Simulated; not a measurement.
# CaGa2: symmetry broken, then relaxed, part 2 of 3

Aim: for CaGa2, relax the cell, disturb the structure and relax it again and break the symmetry and see whether a relaxation comes back.

DFT PBE, scalar-relativistic, plane waves, PAW.

### Step 4. The undisturbed cell

input.yaml

```yaml
crystal:
  lattice:
    - [4.3289823267, 0.0, 0.0]
    - [-2.1644911633, 3.7490086675, 0.0]
    - [0.0, 0.0, 4.2750579026]
  atoms:
    - { symbol: Ca, position: [0.0, 0.0, 0.0] }
    - { symbol: Ga, position: [0.3333333333, 0.6666666667, 0.5] }
    - { symbol: Ga, position: [0.6666666667, 0.3333333333, 0.5] }
basis:
  ecutwfc: 420
kpoints:
  mp_grid: { grid: [12, 12, 8] }
hamiltonian:
  xc: pbe
scf:
  occupations: { method: gaussian, width: 0.15 }
output:
  forces: true
  stress: true
  eigenvalues: true
  write_density: true
  write_potential: true
  elf: true
  volumetric_format: npy
```

Started as:

```
> dft run input.yaml --threads 1 --pin off --max-ram 2560MiB --backend cpu --events-out ev --progress --plain --runs-dir out
```

What it wrote:

```text
Warning: RAYON_NUM_THREADS=1 ignored (pool sized by the plan → 1); use --threads N
Engine: dft, aarch64-unknown-linux-gnu
Pseudopotentials: kind: paw
Pseudopotential: Ca, paw, valence charge 10, recommended cutoff 420 eV (normal), Ca.paw
Pseudopotential: Ga, paw, valence charge 13, recommended cutoff 420 eV (normal), Ga.paw
Functional definition: PBE
  parameter kappa = 0.804
  parameter beta = 0.06672455060314922
  exchange = pbe_x(kappa = kappa, mu = beta*pi^2/3)
  correlation = pbe_c(beta = beta)
Crystal: 3 atoms, lattice volume = 69.382 Å³
Basis set: ecut = 420 eV, 1341 PW (Γ), exchange–correlation on 60×60×60 points (8 copies of the dense FFT grid, shifted against one another)
Bands: 22, of which v1, the nominal top of the filled ones, is band 18 counted from 1 (17 counted from 0)
Symmetry: 24 space group operations
Space group: P6/mmm (ITA 191), of the structure as read, at distance tolerance 4.1e-5 Å
k-points: 95 of 1152
Non-local potential: Ca, projectors of the file, l = 0: 3, l = 1: 2, l = 2: 2
Non-local potential: Ga, projectors of the file, l = 0: 2, l = 1: 2, l = 2: 3, l = 3: 1
PAW form: soft (Blöchl's): semilocal exchange-correlation on the pseudo side does not see the compensation charge
PAW one-centre angular grid: Ca, 110 points (default); XC on 64 Gauss nodes
PAW one-centre angular grid: Ga, 590 points (default); XC on 64 Gauss nodes
Initial density: superposition of atomic densities (neutral atoms: chi_scale 0, normalization atom), corrected by the library's trained network
Initial wavefunctions: pseudopotential atomic-orbital guess
Functional: x = pbe(κ = 0.804, μ = 0.2195149727645171), c = pbe(β = 0.06672455060314922)
SCF iter   1: F=—  HF=-9384.372933 eV  |F-HF|=—  |Δ(HF+E_count)|=         —  Δρ=2.15e-3  dr2=6.19e-3  ethr=1.77e-3  ⟨swp⟩=6.5  Hψ=10040  notcnv=0
preconditioner: auto → Kerker (q_TF=auto, 2.446 Å⁻¹)  [metal: Δε(μ)=0.026 eV  Ē_g=15.987 eV  σ=0.150 eV  W_gap=0.10  n_scr=20 (ndim 8)  ℏωp=26.0 eV  f_vac=0.000  D(μ)=1.32/eV (n_scr^D=8)]
SCF iter   2: F=—  HF=-9384.372336 eV  |F-HF|=—  |Δ(HF+E_count)|=   5.97e-4  Δρ=1.36e-3  dr2=2.31e-3  ethr=1.72e-5  ⟨swp⟩=1.3  Hψ=2883  notcnv=0
SCF iter   3: F=—  HF=-9384.371927 eV  |F-HF|=—  |Δ(HF+E_count)|=   4.09e-4  Δρ=5.49e-4  dr2=4.10e-4  ethr=6.41e-6  ⟨swp⟩=3.0  Hψ=3753  notcnv=0
SCF iter   4: F=—  HF=-9384.371773 eV  |F-HF|=—  |Δ(HF+E_count)|=   1.55e-4  Δρ=2.15e-4  dr2=7.17e-5  ethr=1.14e-6  ⟨swp⟩=2.0  Hψ=3423  notcnv=0
SCF iter   5: F=—  HF=-9384.371747 eV  |F-HF|=—  |Δ(HF+E_count)|=   2.54e-5  Δρ=1.04e-4  dr2=7.71e-6  ethr=1.99e-7  ⟨swp⟩=2.0  Hψ=3594  notcnv=0
SCF iter   6: F=—  HF=-9384.371749 eV  |F-HF|=—  |Δ(HF+E_count)|=   1.32e-6  Δρ=2.38e-5  dr2=7.28e-7  ethr=2.14e-8  ⟨swp⟩=2.0  Hψ=2466  notcnv=0
SCF iter   7: F=-9384.371749 eV  HF=-9384.371749 eV  |F-HF|=7.80e-9  |Δ(HF+E_count)|=   5.11e-9  Δρ=5.97e-6  dr2=4.75e-8  ethr=2.78e-10  ⟨swp⟩=6.4  Hψ=13306  notcnv=0
SCF 1 converged in 7 iterations: F = -9384.371749 eV  dr2 = 4.75e-8
SCF converged after 7 iterations
Free energy (F): -9384.371749 eV
Harris-Foulkes:  -9384.371749 eV  (|F-HF|=7.80e-9)
Internal energy: -9384.356545 eV  (E = F + TS)
E sigma→0 (E₀):  -9384.364147 eV
Entropy (-TS):   -0.015204 eV (-5.068 meV/atom)
Fermi energy:    8.152990 eV
--- Per-component energies (eV) ---
  E_band       = -242.554990
  E_kinetic    = 509.102524
  E_local      = -4811.681208  (includes V_loc(G=0)·N_el)
  E_nonlocal   = 907.887019
  E_hartree    = 2159.165476
  E_xc         = -276.304207
  E_vxc        = -288.213446  (∫ρ·V_xc dr)
  E_paw        = -4830.680026  (= ΣΔE_a)
  E_vpaw       = -877.977422  (= ΣTr[D̂ρ^β])
  E_aug_tail   = -0.000228  (compensation charges beyond the density's cutoff)
  E_ewald      = -3041.845895
  E_smearing   = -0.015204  (= −TS)
  E_closure    = -0.000000  (closes the sum)
  Σ components = -9384.371749   (vs F -9384.371749, Δ=0.00e0)
--- Forces (eV/Å), atoms counted from 1 ---
  atom   1  Ca     0.00000000     0.00000000     0.00000000
  atom   2  Ga     0.00000000    -0.00000000     0.00000000
  atom   3  Ga    -0.00000000     0.00000000     0.00000000
  max |Σ_I F_I| component: 7.40e-17 eV/Å
--- Stress (GPa, compression-positive) ---
       -0.024701      -0.000000       0.000000
       -0.000000      -0.024701       0.000000
        0.000000       0.000000       0.028759
  P = ⅓ Tr σ = -0.0069 GPa (-0.069 kbar)
--- Band table (eV; the first three rows and the last of 95) ---
  k-point 0: bands = ["-33.0339", "-14.0633", "-14.0226", "-14.0226", "-6.6019", "-6.4956", "-6.4956", "-6.4918", "-6.4918", "-6.3313", "-6.3313", "-6.2742", "-6.2742", "-6.2476", "-1.0891", "7.9449", "7.9529", "7.9529", "8.9326", "9.0753", "11.7909", "11.7909"]
  k-point 1: bands = ["-33.0336", "-14.0695", "-14.0221", "-14.0221", "-6.6005", "-6.4957", "-6.4957", "-6.4927", "-6.4927", "-6.3319", "-6.3319", "-6.2739", "-6.2739", "-6.2461", "-0.9993", "6.9248", "8.0543", "8.0543", "9.0189", "9.9339", "11.0073", "11.0073"]
  k-point 2: bands = ["-33.0331", "-14.0843", "-14.0209", "-14.0209", "-6.5969", "-6.4960", "-6.4960", "-6.4944", "-6.4944", "-6.3332", "-6.3332", "-6.2733", "-6.2733", "-6.2423", "-0.7603", "5.6395", "8.3421", "8.3421", "9.2587", "10.4060", "10.4060", "10.8836"]
  k-point 94: bands = ["-33.0297", "-14.0926", "-14.0484", "-14.0484", "-6.7280", "-6.5662", "-6.5662", "-6.5412", "-6.3901", "-6.3901", "-6.2428", "-6.2428", "-6.2378", "-6.0513", "2.1573", "2.1573", "5.5310", "7.1895", "7.1895", "10.9580", "12.2159", "12.2159"]
```

It took 11 s on 1 thread of Arm Neoverse V1, shared host; peak memory 0.39 GiB.

Density in a lattice plane of the grid's cell (edges 4.33 and 4.33 Å, at 0.500 of the third edge), which holds Ga.

Ten even steps from '0' (0.04 e/Å³) to '9' (41.48 e/Å³):
```
000000000000000000000000
000000000000000000000000
000000000000000000000000
000000000110000000000000
000000013431000000000000
000000258841000000000000
000001489620000000000000
000001354200000000000000
000000111000000000000000
000000000000000000000000
000000000000000011100000
000000000000000245310000
000000000000002698410000
000000000000014885200000
000000000000013431000000
000000000000001100000000
000000000000000000000000
000000000000000000000000
000000000000000000000000
000000000000000000000000
```
Columns run along the first of these edges and rows up along the second, over one cell in 24 and 20 even steps from the bottom left corner. Atoms in the plane (fractional): Ga at (0.33, 0.67), Ga at (0.67, 0.33).

ELF in the same plane.

Values, 12 rows by 12 columns:
```
0.11 0.19 0.34 0.43 0.38 0.36 0.36 0.39 0.44 0.34 0.19 0.11
0.23 0.34 0.37 0.31 0.23 0.18 0.24 0.30 0.38 0.35 0.24 0.19
0.41 0.43 0.31 0.18 0.05 0.05 0.18 0.31 0.43 0.41 0.35 0.34
0.53 0.38 0.23 0.05 0.27 0.03 0.23 0.39 0.52 0.43 0.38 0.44
0.57 0.36 0.18 0.05 0.03 0.18 0.36 0.54 0.39 0.31 0.30 0.39
0.56 0.36 0.24 0.18 0.23 0.36 0.56 0.36 0.23 0.18 0.24 0.36
0.57 0.39 0.30 0.31 0.39 0.54 0.36 0.18 0.03 0.05 0.18 0.36
0.53 0.44 0.38 0.43 0.52 0.39 0.23 0.03 0.27 0.05 0.23 0.38
0.41 0.34 0.35 0.41 0.43 0.31 0.18 0.05 0.05 0.18 0.31 0.43
0.23 0.19 0.24 0.35 0.38 0.30 0.24 0.18 0.23 0.31 0.37 0.34
0.11 0.11 0.19 0.34 0.44 0.39 0.36 0.36 0.38 0.43 0.34 0.19
0.07 0.11 0.23 0.41 0.53 0.57 0.56 0.57 0.53 0.41 0.23 0.11
```
Columns run along the first of these edges and rows up along the second, over one cell in 12 and 12 even steps from the bottom left corner. Atoms in the plane (fractional): Ga at (0.33, 0.67), Ga at (0.67, 0.33).

Both are smooth fields of the valence electrons: close to the nuclei they are not physical.

The highest ELF values outside the cores: 0.60 between the atoms, 1.5 Å from Ga.

The reference gives a free energy of -9384.3717 eV, pressure -0.01 GPa, largest force 0.000 eV/Å and gap on the mesh none (metal).

### Step 5. Breaking the symmetry

All atoms moved at random, sigma 0.05 Å a component, cell strained at random, sigma 0.03. Displacements in the unstrained cell, with the mean shift removed:

```
atom  ux (Å)  uy (Å)  uz (Å)
 Ca1   0.040   0.005  -0.023
 Ga2   0.001   0.059   0.014
 Ga3  -0.041  -0.064   0.010
```

Strain (xx, yy, zz, yz, xz, xy; engineering shear): (0.0479, -0.0534, -0.0123, -0.0356, 0.0128, -0.0302).

### Step 6. The disturbed cell, one point

input.yaml

```yaml
crystal:
  lattice:
    - [4.5363419116, -0.0653348253, 0.0276766278]
    - [-2.3247525742, 3.5815976274, -0.080499475]
    - [0.027331871, -0.0760148479, 4.2225901376]
  atoms:
    - { symbol: Ca, position: [0.0098512656, 0.0012648674, -0.0054696587] }
    - { symbol: Ga, position: [0.3413973919, 0.6823383795, 0.5031721367] }
    - { symbol: Ga, position: [0.6487513425, 0.3163967531, 0.502297522] }
basis:
  ecutwfc: 420
kpoints:
  mp_grid: { grid: [12, 12, 8] }
hamiltonian:
  xc: pbe
scf:
  occupations: { method: gaussian, width: 0.15 }
output:
  forces: true
  stress: true
  eigenvalues: true
```

Started as:

```
> dft run input.yaml --threads 1 --pin off --max-ram 2560MiB --backend cpu --events-out ev --progress --plain --runs-dir out
```

What it wrote (excerpt; [...] marks lines left out):

```text
Warning: RAYON_NUM_THREADS=1 ignored (pool sized by the plan → 1); use --threads N
[...]
[... 4 set-up lines as earlier in the session ...]
[...]
Crystal: 3 atoms, lattice volume = 67.939 Å³
[...]
Fermi energy:    8.382431 eV
[...]
--- Forces (eV/Å), atoms counted from 1 ---
  atom   1  Ca    -0.15700760    -0.01141483     0.09755984
  atom   2  Ga    -0.01244873    -1.83985125     0.00687965
  atom   3  Ga     0.16944886     1.85126871    -0.10444654
[...]
--- Stress (GPa, compression-positive) ---
       -4.556204       1.227586      -0.358013
        1.227586      11.395442       1.011424
       -0.358013       1.011424       0.964126
  P = ⅓ Tr σ = 2.6011 GPa (26.011 kbar)
--- Band table (eV; the first three rows and the last of 580) ---
[... band rows left out ...]
[...]
```

Wall time 91 s (1 thread of Arm Neoverse V1, shared host); peak memory 0.96 GiB.

### Step 7. The disturbance

All atoms moved at random, sigma 0.1 Å a component, cell strained at random, sigma 0.06. Displacements in the unstrained cell, with the mean shift removed:

| atom | ux (Å) | uy (Å) | uz (Å) |
| --- | --- | --- | --- |
| Ca1 | 0.015 | 0.110 | -0.046 |
| Ga2 | 0.081 | -0.093 | 0.079 |
| Ga3 | -0.096 | -0.017 | -0.033 |

Strain (xx, yy, zz, yz, xz, xy; engineering shear): (0.0287, -0.0057, 0.0764, -0.1230, -0.0327, 0.0951).

### Step 8. Single point of the disturbed structure

input.yaml

```yaml
crystal:
  lattice:
    - [4.4532747549, 0.20579826, -0.0708562722]
    - [-2.0484108562, 3.6247244476, -0.1950860358]
    - [-0.0699736436, -0.2628592036, 4.6016578298]
  atoms:
    - { symbol: Ca, position: [0.018120937, 0.0293097029, -0.0108123641] }
    - { symbol: Ga, position: [0.3396819234, 0.6418764048, 0.5185277376] }
    - { symbol: Ga, position: [0.6421971396, 0.3288138922, 0.4922846265] }
basis:
  ecutwfc: 420
kpoints:
  mp_grid: { grid: [12, 12, 8] }
hamiltonian:
  xc: pbe
scf:
  occupations: { method: gaussian, width: 0.15 }
output:
  forces: true
  stress: true
  eigenvalues: true
```

Started as:

```
> dft run input.yaml --threads 1 --pin off --max-ram 2560MiB --backend cpu --events-out ev --progress --plain --runs-dir out
```

What it wrote (excerpt; [...] marks lines left out):

```text
Warning: RAYON_NUM_THREADS=1 ignored (pool sized by the plan → 1); use --threads N
[...]
[... 4 set-up lines as earlier in the session ...]
[...]
Crystal: 3 atoms, lattice volume = 75.938 Å³
[...]
Fermi energy:    7.205704 eV
[...]
--- Forces (eV/Å), atoms counted from 1 ---
  atom   1  Ca    -0.04269396    -0.20001574    -0.02022964
  atom   2  Ga    -1.84475980     1.02135697     0.03910419
  atom   3  Ga     1.88743278    -0.82135824    -0.01886637
[...]
--- Stress (GPa, compression-positive) ---
        0.413795      -6.052211       0.185129
       -6.052210      -0.157827       2.147646
        0.185130       2.147646      -1.837586
  P = ⅓ Tr σ = -0.5272 GPa (-5.272 kbar)
--- Band table (eV; the first three rows and the last of 580) ---
[... band rows left out ...]
[...]
```

Run time: 96 s. Hardware: 1 thread of Arm Neoverse V1, shared host; peak memory 1 GiB.

### Step 9. Breaking the symmetry

Atom 2 moved 0.45 Å. Displacements in the unstrained cell, with the mean shift removed:

```csv
atom,ux (Å),uy (Å),uz (Å)
Ca1,-0.048,-0.067,0.125
Ga2,0.096,0.134,-0.251
Ga3,-0.048,-0.067,0.125
```

### Step 10. Single point of the disturbed structure

input.yaml

```yaml
crystal:
  lattice:
    - [4.3289823267, 0.0, 0.0]
    - [-2.1644911633, 3.7490086675, 0.0]
    - [0.0, 0.0, 4.2750579026]
  atoms:
    - { symbol: Ca, position: [-0.020003955, -0.0178623733, 0.0293261437] }
    - { symbol: Ga, position: [0.3733412432, 0.7023914132, 0.4413477127] }
    - { symbol: Ga, position: [0.6466627117, 0.3154709601, 0.5293261437] }
basis:
  ecutwfc: 420
kpoints:
  mp_grid: { grid: [12, 12, 8] }
hamiltonian:
  xc: pbe
scf:
  occupations: { method: gaussian, width: 0.15 }
output:
  forces: true
  stress: true
  eigenvalues: true
```

Started as:

```
> dft run input.yaml --threads 1 --pin off --max-ram 2560MiB --backend cpu --events-out ev --progress --plain --runs-dir out
```

What it wrote (excerpt; [...] marks lines left out):

```text
Warning: RAYON_NUM_THREADS=1 ignored (pool sized by the plan → 1); use --threads N
[...]
[... 4 set-up lines as earlier in the session ...]
[...]
Crystal: 3 atoms, lattice volume = 69.382 Å³
[...]
Fermi energy:    8.092678 eV
[...]
--- Forces (eV/Å), atoms counted from 1 ---
  atom   1  Ca     0.33646805     0.30555355    -0.58750822
  atom   2  Ga    -0.73483506    -1.63611566     0.47091522
  atom   3  Ga     0.39836864     1.33056891     0.11656867
[...]
--- Stress (GPa, compression-positive) ---
        0.368473      -0.288178      -0.639851
       -0.288178       3.706212       0.248878
       -0.639851       0.248879       0.964377
  P = ⅓ Tr σ = 1.6797 GPa (16.797 kbar)
--- Band table (eV; the first three rows and the last of 580) ---
[... band rows left out ...]
[...]
```

It took 93 s on 1 thread of Arm Neoverse V1, shared host; peak memory 0.97 GiB.

### Step 11. A further run, with the input changed

Changes to input.yaml since step 10:

```diff
@@ -17,5 +17,6 @@
   occupations: { method: gaussian, width: 0.15 }
+  convergence: { dr2_threshold: 0.0001 }
 output:
   forces: true
+  eigenvalues: true
   stress: true
-  eigenvalues: true
```

Started as:

```
> dft run input.yaml --threads 1 --pin off --max-ram 2560MiB --backend cpu --events-out ev --progress --plain --runs-dir out
```

What it wrote (excerpt; [...] marks lines left out):

```text
Warning: scf.convergence.dr2_threshold = 1e-4 eV is looser than this run's default, which is 1e-7 eV or tighter. The error in the forces grows as the threshold's square root, so leave the key out unless less accurate forces are enough
Warning: output.stress: scf.convergence.dr2_threshold = 1e-4 eV is looser than the 3e-10 eV advised for a printed stress (1e-10 eV for each atom of the cell: 3). What an SCF threshold leaves in a stress goes as its square root, and in the free energy as the threshold itself, and one [...]
Warning: RAYON_NUM_THREADS=1 ignored (pool sized by the plan → 1); use --threads N
[...]
[... 1 set-up line as earlier in the session ...]
[...]
SCF converged after 6 iterations
Free energy (F): -9384.073485 eV
[...]
E sigma→0 (E₀):  -9384.065126 eV
Entropy (-TS):   -0.016719 eV (-5.573 meV/atom)
Fermi energy:    8.092689 eV
[...]
--- Forces (eV/Å), atoms counted from 1 ---
  atom   1  Ca     0.33649355     0.30558246    -0.58752881
  atom   2  Ga    -0.73482536    -1.63610027     0.47092714
  atom   3  Ga     0.39836384     1.33055708     0.11667617
[...]
--- Stress (GPa, compression-positive) ---
        0.368779      -0.288045      -0.639990
       -0.288045       3.706288       0.248744
       -0.639991       0.248740       0.963312
  P = ⅓ Tr σ = 1.6795 GPa (16.795 kbar)
--- Band table (eV; the first three rows and the last of 580) ---
[... band rows left out ...]
[...]
```

Wall time 1.7 min (1 thread of Arm Neoverse V1, shared host); peak memory 0.97 GiB.

### Step 12. Checking the result

The run converged and reported no error, with warnings (force scf threshold loose, stress scf threshold loose). Its log warns: «scf.convergence.dr2_threshold = 1e-4 eV is looser than this run's default, which is 1e-7 eV or tighter. The error in the forces grows as the threshold's square root ...»

In the input, scf.convergence.dr2_threshold is 0.0001. The threshold is looser than the default, so the loop may stop short of self-consistency.

The way back: delete scf.convergence.dr2_threshold (the default then holds).

| run | ending | energy change | pressure (GPa) | gap (eV) | force (eV/Å) | cycles | time |
| --- | --- | --- | --- | --- | --- | --- | --- |
| step 10 | converged | 0 | 1.7 | 0.00 | 1.85 | 7 | 93 s |
| altered | converged | 0.0 meV/atom | 1.7 | 0.00 | 1.85 | 6 | 1.7 min |

With the changed convergence setting the energy agrees within 0.5 meV/atom. Cost: 6 SCF cycles against 7.

[end of part 2 of 3]
